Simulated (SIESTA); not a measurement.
CdPbS2 under changes of volume

One of the cells (24.736 Å³/atom); the others are scaled copies at fixed shape and fractional positions:

```xyz
4
Lattice="4.1187 0.0000 0.0000 0.0000 4.1187 0.0000 0.0000 0.0000 5.8328" Properties=species:S:1:pos:R:3 pbc="T T T"
Pb    2.0593    2.0593    2.9164
Cd    0.0000    0.0000    0.0000
S     2.0593    2.0593    0.0000
S     0.0000    0.0000    2.9164
```

The cell comes from a database or a generator and needn't be the stable form of this composition.

```yaml
Program: SIESTA 5.4.2
Functional: PBEsol
Potentials_or_basis: PseudoDojo 0.4 standard (PBEsol files)
Basis: DZP (energy shift 0.003 Ry; two zetas on semicore shells)
Grid_cutoff: 800 Ry
Energy_shift: 0.003 Ry
k_mesh: 7 × 7 × 5
Occupations: fermi-dirac, width 0.05 eV
Spin: no spin polarisation
```

| volume (Å³/atom) | energy over the lowest point (meV/atom) | pressure (GPa) |
| --- | --- | --- |
| 22.796 | 0.00 | 0.6 |
| 23.281 | ? | ? |
| 23.766 | 4.90 | -2.1 |
| 24.736 | 23.99 | -4.2 |
| 25.221 | 38.04 | -5.1 |
| 25.706 | 54.60 | -5.9 |

What does the run at 23.281 Å³/atom give?

Energy over the lowest point 0.40 meV/atom; pressure -0.8 GPa.

Worked out: A Birch-Murnaghan fit of order 3 (a polynomial in V^(-2/3)) to the other rows has its minimum at 22.98 Å³/atom with B0 = V·E''(V) = 66 GPa and B' = 4.1 at fixed shape and positions, which overstates the stiffness. It gives 0.48 meV/atom at 23.281 Å³/atom, against the run's 0.40, and -dE/dV = -0.8 GPa, against -0.8.

Energies are extrapolated to zero smearing.

Caveats: the basis of atomic orbitals isn't converged, which shifts pressures, moduli and gaps.

Timing: 6 timed runs behind this (PBEsol single point; inputs of 4 atoms) took 1.7 to 2.7 min of wall time each (median 2.3 min), on one thread of AMD EPYC 7R43 (Zen 3). Launch command of the longest: `siesta < CdPbS2.fdf > CdPbS2.out 2>&1`. The hosts were shared, so the times are rough.
